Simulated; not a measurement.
# C₂H₁₂Al₂N₂: one molecule under many settings

How do the results and run time of C₂H₁₂Al₂N₂ respond when the settings are drawn wide?

Computed with an electronic-structure code, Gaussian basis. Level: the settings change from run to run.

1 further run of the same task is left out (it didn't finish). Runs told in other sessions of the task aren't counted.

### Step 1. The relaxed structure

An earlier PBE0-D4 in a triple-zeta def2 set relaxation fixed the geometry.

18 atoms, charge 0, spin multiplicity 1.

Atoms are counted from 1 here; the program's logs count them from 0.

Bond lengths: C1–Al2 1.960 Å, C1–H7 1.095 Å, C1–H8 1.096 Å, C1–H9 1.095 Å, Al2–N3 1.959 Å, Al2–N6 1.959 Å, Al2–H10 1.596 Å, N3–Al4 1.959 Å, N3–H11 1.014 Å, N3–H12 1.014 Å, Al4–C5 1.960 Å, Al4–N6 1.959 Å, Al4–H13 1.596 Å, C5–H14 1.095 Å, C5–H15 1.096 Å, C5–H16 1.095 Å, N6–H17 1.014 Å, N6–H18 1.014 Å. Angles: Al2–C1–H7 111.9°, Al2–C1–H8 112.2°, Al2–C1–H9 111.9°, H7–C1–H8 107.0°, H7–C1–H9 106.6°, H8–C1–H9 107.0°, C1–Al2–N3 110.3°, C1–Al2–N6 110.3°, C1–Al2–H10 123.5°, N3–Al2–N6 87.8°, N3–Al2–H10 109.6°, N6–Al2–H10 109.6°, Al2–N3–Al4 92.1°, Al2–N3–H11 114.7°, Al2–N3–H12 114.3°, Al4–N3–H11 114.7°, Al4–N3–H12 114.3°, H11–N3–H12 106.8° and more.

### Step 2. B2GP-PLYP/def2-TZVP

This run has charge +1, multiplicity 2.

The input, in.yaml:

```yaml
crystal:
  periodic: [false, false, false]
  atoms:
    - {symbol: C, position_ang: [0.473265, 2.453469, -0.192532]}
    - {symbol: Al, position_ang: [1.183956, 0.830512, 0.646543]}
    - {symbol: N, position_ang: [1.276007, -0.626267, -0.659709]}
    - {symbol: Al, position_ang: [-0.236205, -1.557536, 0.167098]}
    - {symbol: C, position_ang: [-1.826940, -1.415057, -0.969721]}
    - {symbol: N, position_ang: [-0.252638, -0.158773, 1.538272]}
    - {symbol: H, position_ang: [1.197344, 2.910476, -0.875072]}
    - {symbol: H, position_ang: [-0.434518, 2.256335, -0.774195]}
    - {symbol: H, position_ang: [0.218259, 3.217679, 0.549066]}
    - {symbol: H, position_ang: [2.492555, 0.812453, 1.560435]}
    - {symbol: H, position_ang: [1.123658, -0.342820, -1.620909]}
    - {symbol: H, position_ang: [2.145561, -1.146832, -0.642877]}
    - {symbol: H, position_ang: [0.267139, -2.929472, 0.809272]}
    - {symbol: H, position_ang: [-1.748717, -2.045897, -1.861334]}
    - {symbol: H, position_ang: [-1.998105, -0.389683, -1.317018]}
    - {symbol: H, position_ang: [-2.734066, -1.729930, -0.443389]}
    - {symbol: H, position_ang: [-1.128038, 0.346118, 1.617056]}
    - {symbol: H, position_ang: [-0.018506, -0.484774, 2.469023]}
basis:
  gaussian: {orbitals: def2-TZVP}
total_charge: 1
magnetization: {spin_polarized: true, initial_magnetization: 1}
hamiltonian: {xc: {name: B2GP-PLYP}}
output: {forces: true}
```

Launch:

```
$ dft run in.yaml --threads 4 --pin off --events-out ev --progress --plain --max-ram 11315MiB
```

The program printed, shortened:

```text
Functional definition: B2GP-PLYP
  name "B2GP-PLYP"
  cite "Karton, Tarnopolsky, Lamère, Schatz & Martin, J. Phys. Chem. A 112, 12868 (2008) doi:10.1021/jp801805p"
  cite "Becke, Phys. Rev. A 38, 3098 (1988) doi:10.1103/PhysRevA.38.3098"
  cite "Lee, Yang & Parr, Phys. Rev. B 37, 785 (1988) doi:10.1103/PhysRevB.37.785"
[...]
1828 factors; integrals over basis functions are off by at most 1.3e-3 eV
[...]
mean field -18416.18132363 eV, -676.7821807073 hartree, gradient 2.5e-6 eV, S^2 0.766297; 6 other end points of the search recorded, 0 dependent functions left out
14 core orbitals not correlated: weight in the atoms' cores, before any rotation towards them, 1.000 or more for the frozen orbitals, at most 0.000 for the correlated occupied ones
reference -18416.18148481 eV, -676.7821866306 hartree; 18, 17 occupied and 238, 239 virtual orbitals, 1828 factors
second order -28.44029744 eV of doubles, -0.00000000 eV of singles
[...]
Total energy: -18426.41999189 eV, -677.1584448258 hartree
Atom 0 at     0.473265     2.453469    -0.192532 Å, force    -1.348987     4.049590    -1.798205 eV/Å
Atom 1 at     1.183956     0.830512     0.646543 Å, force     0.298437    -3.654832     0.985409 eV/Å
Atom 2 at     1.276007    -0.626267    -0.659709 Å, force    -0.055219     1.162405     0.190480 eV/Å
Atom 3 at    -0.236205    -1.557536     0.167098 Å, force    -0.604658    -1.215722    -0.162308 eV/Å
Atom 4 at    -1.826940    -1.415057    -0.969721 Å, force     0.075152     0.200227     0.010603 eV/Å
Atom 5 at    -0.252638    -0.158773     1.538272 Å, force     0.379808     1.033009    -0.432050 eV/Å
Atom 6 at     1.197344     2.910476    -0.875072 Å, force     0.560366    -0.698005     0.270628 eV/Å
Atom 7 at    -0.434518     2.256335    -0.774195 Å, force     0.131546    -1.086720     0.324819 eV/Å
Atom 8 at     0.218259     3.217679     0.549066 Å, force     0.318876    -0.622260     0.618394 eV/Å
Atom 9 at     2.492555     0.812453     1.560435 Å, force     0.115933     0.732389    -0.075280 eV/Å
Atom 10 at     1.123658    -0.342820    -1.620909 Å, force    -0.017231    -0.241506    -0.172071 eV/Å
Atom 11 at     2.145561    -1.146832    -0.642877 Å, force     0.184514     0.041798    -0.035716 eV/Å
Atom 12 at     0.267139    -2.929472     0.809272 Å, force     0.059524     0.349382    -0.033141 eV/Å
Atom 13 at    -1.748717    -2.045897    -1.861334 Å, force     0.033497     0.085669     0.114997 eV/Å
Atom 14 at    -1.998105    -0.389683    -1.317018 Å, force    -0.097752    -0.088942    -0.048620 eV/Å
Atom 15 at    -2.734066    -1.729930    -0.443389 Å, force     0.133117     0.051802    -0.029926 eV/Å
Atom 16 at    -1.128038     0.346118     1.617056 Å, force    -0.209867    -0.182703     0.104828 eV/Å
Atom 17 at    -0.018506    -0.484774     2.469023 Å, force     0.042946     0.084420     0.167159 eV/Å
Dipole moment:     0.463878     1.411141     0.022450 e Å
```

It took 78 s on 4 threads of Intel Xeon Platinum 8375C at 2.90GHz, shared host; peak memory 1.5 GiB.

Largest force 4.632 eV/Å, ⟨S²⟩ 0.766.

### Step 3. SPW92/x2c-TZVPPall

This run has multiplicity 3, density fitting with cc-pVTZ-jkfit, the search for lower states set to light.

in.yaml, as its differences from that of step 2:

```diff
@@ -22,6 +22,5 @@
 basis:
-  gaussian: {orbitals: def2-TZVP}
-total_charge: 1
-magnetization: {spin_polarized: true, initial_magnetization: 1}
-hamiltonian: {xc: {name: B2GP-PLYP}}
-output: {forces: true}
+  gaussian: {orbitals: x2c-TZVPPall, fitting: {mean_field: cc-pVTZ-jkfit}}
+magnetization: {spin_polarized: true, initial_magnetization: 2}
+hamiltonian: {xc: {name: SPW92}}
+scf: {lower_state_search: light}
```

Launched as before.

The program printed, shortened:

```text
Functional definition: SPW92
  name "SPW92"
  cite "Dirac, Proc. Camb. Phil. Soc. 26, 376 (1930) doi:10.1017/S0305004100016108"
  cite "Slater, Phys. Rev. 81, 385 (1951) doi:10.1103/PhysRev.81.385"
  cite "Perdew & Wang, Phys. Rev. B 45, 13244 (1992) doi:10.1103/PhysRevB.45.13244"
[...]
918 factors; integrals over basis functions are off by at most 8.0e-1 eV
[...]
mean field -18367.11449610 eV, -674.9790080545 hartree, gradient 5.5e-6 eV, S^2 2.001613; 11 other end points of the search recorded, 0 dependent functions left out
reference -18367.11455483 eV, -674.9790102125 hartree; 33, 31 occupied and 343, 345 virtual orbitals, 918 factors
Total energy: -18367.11455483 eV, -674.9790102125 hartree
Relativity: scalar
```

Run time: 70 s. Hardware: 4 threads of Intel Xeon Platinum 8375C at 2.90GHz, shared host; peak memory 1.3 GiB.

⟨S²⟩ 2.002.

### Step 4. RPBE/6-31++G**

in.yaml, as its differences from that of step 3:

```diff
@@ -22,5 +22,3 @@
 basis:
-  gaussian: {orbitals: x2c-TZVPPall, fitting: {mean_field: cc-pVTZ-jkfit}}
-magnetization: {spin_polarized: true, initial_magnetization: 2}
-hamiltonian: {xc: {name: SPW92}}
-scf: {lower_state_search: light}
+  gaussian: {orbitals: "6-31++G**"}
+hamiltonian: {xc: {name: RPBE}}
```

The command is unchanged.

The program printed:

```text
Functional definition: RPBE
  name "RPBE"
  cite "Hammer, Hansen & Nørskov, Phys. Rev. B 59, 7413 (1999) doi:10.1103/PhysRevB.59.7413"
  cite "Perdew, Burke & Ernzerhof, Phys. Rev. Lett. 77, 3865 (1996) doi:10.1103/PhysRevLett.77.3865"
  parameter kappa = 0.804
  parameter beta = 0.06672455060314922
  exchange = rpbe_x(kappa = kappa, mu = beta*pi^2/3)
  correlation = pbe_c(beta = beta)
1998 factors; their error is unknown
mean field evaluation 1: about -18410.9610 eV, gradient 1.3e2 eV
mean field evaluation 2: about -18323.3543 eV, gradient 2.1e2 eV
mean field evaluation 4: about -18445.6180 eV, gradient 2.0e1 eV
mean field evaluation 8: about -18446.5850 eV, gradient 1.6e-1 eV
mean field evaluation 16: about -18446.4634 eV, gradient 9.4e-5 eV
mean field -18446.46340031 eV, -677.8950264994 hartree, gradient 1.9e-5 eV, S^2 0.000000; 0 other end points of the search recorded, 0 dependent functions left out
reference -18446.46350181 eV, -677.8950302293 hartree; 32, 32 occupied and 162, 162 virtual orbitals, 1998 factors
Total energy: -18446.46350181 eV, -677.8950302293 hartree
```

Wall time 3 s (4 threads of Intel Xeon Platinum 8375C at 2.90GHz, shared host); peak memory 0.31 GiB.

### Step 5. wB97X/def2-SVPD

This run has multiplicity 3, restricted open-shell orbitals.

in.yaml, as its differences from that of step 4:

```diff
@@ -22,3 +22,5 @@
 basis:
-  gaussian: {orbitals: "6-31++G**"}
-hamiltonian: {xc: {name: RPBE}}
+  gaussian: {orbitals: def2-SVPD}
+magnetization: {spin_polarized: false, initial_magnetization: 2}
+hamiltonian: {xc: {name: wB97X}}
+output: {forces: true}
```

Launched as before.

The program printed, shortened:

```text
Functional definition: wB97X
  name "wB97X"
  cite "Chai & Head-Gordon, J. Chem. Phys. 128, 084106 (2008) doi:10.1063/1.2834918"
  cite "Becke, J. Chem. Phys. 107, 8554 (1997) doi:10.1063/1.475007"
[...]
  # The coefficients of nought are those of the uniform gas.
[...]
      + exact_x_lr(omega)
[...]
      + integral(e_c_pw_opposite_spin*poly(b97_u_opposite, 1, cos1, cos2, cos3, cos4))
1932 factors; their error is unknown
830 factors; integrals over basis functions are off by at most 2.4e-6 eV
[...]
mean field -18431.64294487 eV, -677.3503848077 hartree, gradient 2.2e-8 eV, S^2 2.000000; 14 other end points of the search recorded, 0 dependent functions left out
[...]
reference -18431.64293405 eV, -677.3503844102 hartree; 33, 31 occupied and 191, 193 virtual orbitals, 1932 factors
Total energy: -18431.64293405 eV, -677.3503844102 hartree
[...]
Atom 8 at     0.218259     3.217679     0.549066 Å, force    -0.073475     0.188322     0.171051 eV/Å
Atom 9 at     2.492555     0.812453     1.560435 Å, force    -0.047940    -0.066300    -0.003335 eV/Å
Atom 10 at     1.123658    -0.342820    -1.620909 Å, force     0.055771     0.080911    -0.269723 eV/Å
Atom 11 at     2.145561    -1.146832    -0.642877 Å, force     0.222884    -0.328721    -0.087692 eV/Å
Atom 12 at     0.267139    -2.929472     0.809272 Å, force    -0.298421    -0.001671    -0.134209 eV/Å
Atom 13 at    -1.748717    -2.045897    -1.861334 Å, force     1.117216    -0.700521    -0.121432 eV/Å
Atom 14 at    -1.998105    -0.389683    -1.317018 Å, force     0.913595     1.125234     0.366909 eV/Å
Atom 15 at    -2.734066    -1.729930    -0.443389 Å, force     0.076910    -0.430629     1.285033 eV/Å
Atom 16 at    -1.128038     0.346118     1.617056 Å, force    -0.188304     0.193026     0.119470 eV/Å
Atom 17 at    -0.018506    -0.484774     2.469023 Å, force    -0.053492    -0.229487     0.299613 eV/Å
Dipole moment:     0.193955     0.297747     0.213829 e Å
```

Run time: 5.2 min. Hardware: 4 threads of Intel Xeon Platinum 8375C at 2.90GHz, shared host; peak memory 2.1 GiB.

Largest force 4.719 eV/Å, dipole 1.99 D.

### Step 6. HF/aug-pcseg-2

Set apart from the defaults: atoms shaken by 0.15 Å, finite nuclei.

The input, in.yaml:

```yaml
crystal:
  periodic: [false, false, false]
  atoms:
    - {symbol: C, position_ang: [0.400633, 2.432964, -0.300652]}
    - {symbol: Al, position_ang: [1.326940, 0.921939, 0.602559]}
    - {symbol: N, position_ang: [1.451441, -0.706842, -0.618078]}
    - {symbol: Al, position_ang: [-0.429586, -1.325013, 0.205402]}
    - {symbol: C, position_ang: [-2.057811, -1.380720, -0.852208]}
    - {symbol: N, position_ang: [-0.193227, 0.041150, 1.483838]}
    - {symbol: H, position_ang: [1.299315, 2.940486, -0.837819]}
    - {symbol: H, position_ang: [-0.619081, 1.962033, -0.661896]}
    - {symbol: H, position_ang: [0.272629, 2.985586, 0.363984]}
    - {symbol: H, position_ang: [2.376969, 0.707230, 1.532891]}
    - {symbol: H, position_ang: [1.223870, -0.432492, -1.676128]}
    - {symbol: H, position_ang: [2.233309, -1.297474, -0.679711]}
    - {symbol: H, position_ang: [0.016344, -2.597426, 0.953907]}
    - {symbol: H, position_ang: [-1.731458, -2.204190, -1.830248]}
    - {symbol: H, position_ang: [-1.987071, -0.539865, -1.181494]}
    - {symbol: H, position_ang: [-2.694951, -1.615847, -0.417045]}
    - {symbol: H, position_ang: [-1.230884, 0.329943, 1.514120]}
    - {symbol: H, position_ang: [-0.136154, -0.594727, 2.611228]}
basis:
  gaussian: {orbitals: aug-pcseg-2, nuclear_model: gaussian}
hamiltonian: {xc: {name: HF}}
output: {forces: true}
```

Same command.

The program printed, shortened:

```text
Functional definition: HF
  name "HF"
  cite "Fock, Z. Phys. 61, 126 (1930) doi:10.1007/BF01340294"
  parent pbe
[...]
2552 factors; their error is unknown
[...]
mean field -18377.96171840 eV, -675.3776361212 hartree, gradient 2.6e-5 eV, S^2 0.000000; 0 other end points of the search recorded, 0 dependent functions left out
[...]
reference -18377.96171840 eV, -675.3776361212 hartree; 32, 32 occupied and 528, 528 virtual orbitals, 2552 factors
Total energy: -18377.96171840 eV, -675.3776361212 hartree
Atom 0 at     0.400633     2.432964    -0.300652 Å, force     3.401887    -9.278639    -9.622651 eV/Å
Atom 1 at     1.326940     0.921939     0.602559 Å, force    -2.552508    -1.178534    -1.994592 eV/Å
Atom 2 at     1.451441    -0.706842    -0.618078 Å, force    -3.401314     2.572386    -3.493657 eV/Å
[...]
Atom 8 at     0.272629     2.985586     0.363984 Å, force    -2.913942     8.947016    10.605479 eV/Å
Atom 9 at     2.376969     0.707230     1.532891 Å, force     2.620787     0.181855     1.976525 eV/Å
Atom 10 at     1.223870    -0.432492    -1.676128 Å, force     1.023201    -0.880593     3.509347 eV/Å
Atom 11 at     2.233309    -1.297474    -0.679711 Å, force     0.519521    -0.612497     0.268958 eV/Å
Atom 12 at     0.016344    -2.597426     0.953907 Å, force     0.069114    -0.932460     0.317829 eV/Å
Atom 13 at    -1.731458    -2.204190    -1.830248 Å, force    -1.385469     2.587105     3.218938 eV/Å
Atom 14 at    -1.987071    -0.539865    -1.181494 Å, force    -0.623558     9.774916    -4.470777 eV/Å
Atom 15 at    -2.694951    -1.615847    -0.417045 Å, force   -18.587078    -6.677813    11.728687 eV/Å
Atom 16 at    -1.230884     0.329943     1.514120 Å, force     2.905892     0.212749     0.217059 eV/Å
Atom 17 at    -0.136154    -0.594727     2.611228 Å, force     0.142259     3.095589    -5.358787 eV/Å
Dipole moment:    -0.033248     0.220575     0.035716 e Å
```

It took 31 s on 4 threads of Intel Xeon Platinum 8375C at 2.90GHz, shared host; peak memory 2.5 GiB.

Largest force 23.529 eV/Å, dipole 1.09 D.

### Step 7. CAM-B3LYP/aug-pcseg-2

Set apart from the defaults: atoms shaken by 0.15 Å, density fitting with def2-universal-jkfit, finite nuclei.

The input, in.yaml:

```yaml
crystal:
  periodic: [false, false, false]
  atoms:
    - {symbol: C, position_ang: [0.557799, 2.340481, -0.344867]}
    - {symbol: Al, position_ang: [1.341214, 0.884108, 0.760306]}
    - {symbol: N, position_ang: [1.300553, -0.522545, -0.405689]}
    - {symbol: Al, position_ang: [-0.289229, -1.631034, 0.418588]}
    - {symbol: C, position_ang: [-1.957394, -1.588555, -1.219718]}
    - {symbol: N, position_ang: [-0.259058, -0.115236, 1.704023]}
    - {symbol: H, position_ang: [1.043819, 3.062370, -0.695138]}
    - {symbol: H, position_ang: [-0.424886, 2.080663, -0.754274]}
    - {symbol: H, position_ang: [0.225472, 3.254522, 0.369336]}
    - {symbol: H, position_ang: [2.270464, 0.991484, 1.517568]}
    - {symbol: H, position_ang: [1.194648, -0.338861, -1.488342]}
    - {symbol: H, position_ang: [2.005782, -1.321430, -0.812761]}
    - {symbol: H, position_ang: [0.288779, -2.844788, 0.946852]}
    - {symbol: H, position_ang: [-1.643003, -2.096789, -1.866416]}
    - {symbol: H, position_ang: [-1.836263, -0.593734, -1.452736]}
    - {symbol: H, position_ang: [-2.654235, -1.941806, -0.321717]}
    - {symbol: H, position_ang: [-0.819395, 0.310417, 1.616097]}
    - {symbol: H, position_ang: [0.033322, -0.607243, 2.606343]}
basis:
  gaussian: {orbitals: aug-pcseg-2, fitting: {mean_field: def2-universal-jkfit}, nuclear_model: gaussian}
hamiltonian: {xc: {name: CAM-B3LYP}}
output: {forces: true}
```

Launched as before.

The program printed, shortened:

```text
Functional definition: CAM-B3LYP
  name "CAM-B3LYP"
  cite "Yanai, Tew & Handy, Chem. Phys. Lett. 393, 51 (2004) doi:10.1016/j.cplett.2004.06.011"
  cite "Iikura, Tsuneda, Yanai & Hirao, J. Chem. Phys. 115, 3540 (2001) doi:10.1063/1.1383587"
  cite "Becke, Phys. Rev. A 38, 3098 (1988) doi:10.1103/PhysRevA.38.3098"
  cite "Lee, Yang & Parr, Phys. Rev. B 37, 785 (1988) doi:10.1103/PhysRevB.37.785"
  cite "Vosko, Wilk & Nusair, Can. J. Phys. 58, 1200 (1980) doi:10.1139/p80-159"
[...]
  # Exact exchange under (alpha + beta erf(omega r))/r, Becke's under what is left of 1/r.
[...]
776 factors; integrals over basis functions are off by at most 1.2e0 eV
776 factors; integrals over basis functions are off by at most 1.2e-2 eV
[...]
mean field -18437.45883590 eV, -677.5641148610 hartree, gradient 4.3e-5 eV, S^2 0.000000; 0 other end points of the search recorded, 0 dependent functions left out
[...]
Atom 8 at     0.225472     3.254522     0.369336 Å, force    -0.215404    -2.205003     0.072705 eV/Å
Atom 9 at     2.270464     0.991484     1.517568 Å, force     8.816388     1.031184     7.257280 eV/Å
Atom 10 at     1.194648    -0.338861    -1.488342 Å, force    -0.802781     0.785208     2.801784 eV/Å
Atom 11 at     2.005782    -1.321430    -0.812761 Å, force    -1.303247     2.113187     2.719713 eV/Å
Atom 12 at     0.288779    -2.844788     0.946852 Å, force     0.770198    -1.977661     1.054194 eV/Å
Atom 13 at    -1.643003    -2.096789    -1.866416 Å, force     3.852582    -8.386548    -9.271266 eV/Å
Atom 14 at    -1.836263    -0.593734    -1.452736 Å, force    -0.728615     2.363715    -0.168470 eV/Å
Atom 15 at    -2.654235    -1.941806    -0.321717 Å, force     0.744048     0.837594    -2.947306 eV/Å
Atom 16 at    -0.819395     0.310417     1.616097 Å, force   -31.361238    23.349498    -2.999011 eV/Å
Atom 17 at     0.033322    -0.607243     2.606343 Å, force    -1.416718     1.914611    -1.468567 eV/Å
Dipole moment:     0.235108    -0.119407     0.210124 e Å
```

Wall time 31 s (4 threads of Intel Xeon Platinum 8375C at 2.90GHz, shared host); peak memory 3.2 GiB.

Largest force 41.492 eV/Å, dipole 1.62 D.

### Step 8. r2SCAN/def2-TZVP

This run has atoms shaken by 0.03 Å, D3(BJ) dispersion.

The input, in.yaml:

```yaml
crystal:
  periodic: [false, false, false]
  atoms:
    - {symbol: C, position_ang: [0.500850, 2.452727, -0.175146]}
    - {symbol: Al, position_ang: [1.151589, 0.801132, 0.573042]}
    - {symbol: N, position_ang: [1.300614, -0.637914, -0.689241]}
    - {symbol: Al, position_ang: [-0.267671, -1.582273, 0.119188]}
    - {symbol: C, position_ang: [-1.812543, -1.430154, -0.977285]}
    - {symbol: N, position_ang: [-0.219324, -0.092297, 1.514507]}
    - {symbol: H, position_ang: [1.180890, 2.876330, -0.894562]}
    - {symbol: H, position_ang: [-0.408731, 2.255425, -0.760906]}
    - {symbol: H, position_ang: [0.260393, 3.241394, 0.620266]}
    - {symbol: H, position_ang: [2.506003, 0.836502, 1.593081]}
    - {symbol: H, position_ang: [1.124675, -0.380116, -1.579678]}
    - {symbol: H, position_ang: [2.152891, -1.156252, -0.675651]}
    - {symbol: H, position_ang: [0.235455, -2.921434, 0.843451]}
    - {symbol: H, position_ang: [-1.736503, -2.039722, -1.897297]}
    - {symbol: H, position_ang: [-2.005510, -0.370395, -1.326084]}
    - {symbol: H, position_ang: [-2.783948, -1.763062, -0.522580]}
    - {symbol: H, position_ang: [-1.175890, 0.314486, 1.618634]}
    - {symbol: H, position_ang: [-0.051997, -0.443377, 2.496886]}
basis:
  gaussian: {orbitals: def2-TZVP}
hamiltonian: {xc: {name: r2SCAN}, dispersion: d3bj}
output: {forces: true}
```

The command is unchanged.

The program printed, shortened:

```text
Warning: the engine holds no damping parameters fitted to this dispersion correction and functional, so the run takes those fitted to r2scan beside the three-body term, which d3bj leaves out (hamiltonian.dispersion, under Limitations)
Functional definition: r2SCAN
  name "r2SCAN"
  cite "Furness, Kaplan, Ning, Perdew & Sun, J. Phys. Chem. Lett. 11, 8208 (2020) doi:10.1021/acs.jpclett.0c02405"
  cite "Furness, Kaplan, Ning, Perdew & Sun, J. Phys. Chem. Lett. 11, 9248 (2020) doi:10.1021/acs.jpclett.0c03077"
  parent r2scan
[...]
1716 factors; their error is unknown
[...]
mean field -18445.71084596 eV, -677.8673706372 hartree, gradient 7.8e-6 eV, S^2 0.000000; 0 other end points of the search recorded, 0 dependent functions left out
[...]
reference -18445.71086343 eV, -677.8673712792 hartree; 32, 32 occupied and 238, 238 virtual orbitals, 1716 factors
Total energy: -18445.84324898 eV, -677.8722363585 hartree
[...]
Atom 7 at    -0.408731     2.255425    -0.760906 Å, force    -0.159270     0.173868     0.190759 eV/Å
Atom 8 at     0.260393     3.241394     0.620266 Å, force     0.301919    -1.013962    -1.103142 eV/Å
Atom 9 at     2.506003     0.836502     1.593081 Å, force    -0.678616    -0.120965    -0.659684 eV/Å
Atom 10 at     1.124675    -0.380116    -1.579678 Å, force    -0.599008     1.031134    -3.781843 eV/Å
Atom 11 at     2.152891    -1.156252    -0.675651 Å, force     0.631055    -0.365702     0.058014 eV/Å
Atom 12 at     0.235455    -2.921434     0.843451 Å, force    -0.066475     0.053882    -0.153061 eV/Å
Atom 13 at    -1.736503    -2.039722    -1.897297 Å, force     0.068250     0.209798     0.198295 eV/Å
Atom 14 at    -2.005510    -0.370395    -1.326084 Å, force     0.221929    -0.931146     0.287735 eV/Å
Atom 15 at    -2.783948    -1.763062    -0.522580 Å, force     0.802824     0.249706    -0.136549 eV/Å
Atom 16 at    -1.175890     0.314486     1.618634 Å, force     1.037151    -0.120330    -0.415144 eV/Å
Atom 17 at    -0.051997    -0.443377     2.496886 Å, force     0.185092     0.409789    -1.522106 eV/Å
Dipole moment:    -0.275339    -0.108549    -0.238794 e Å
```

Wall time 10 s (4 threads of Intel Xeon Platinum 8375C at 2.90GHz, shared host); peak memory 0.46 GiB.

Largest force 3.965 eV/Å, dipole 1.83 D.

[end of part 1 of 2]
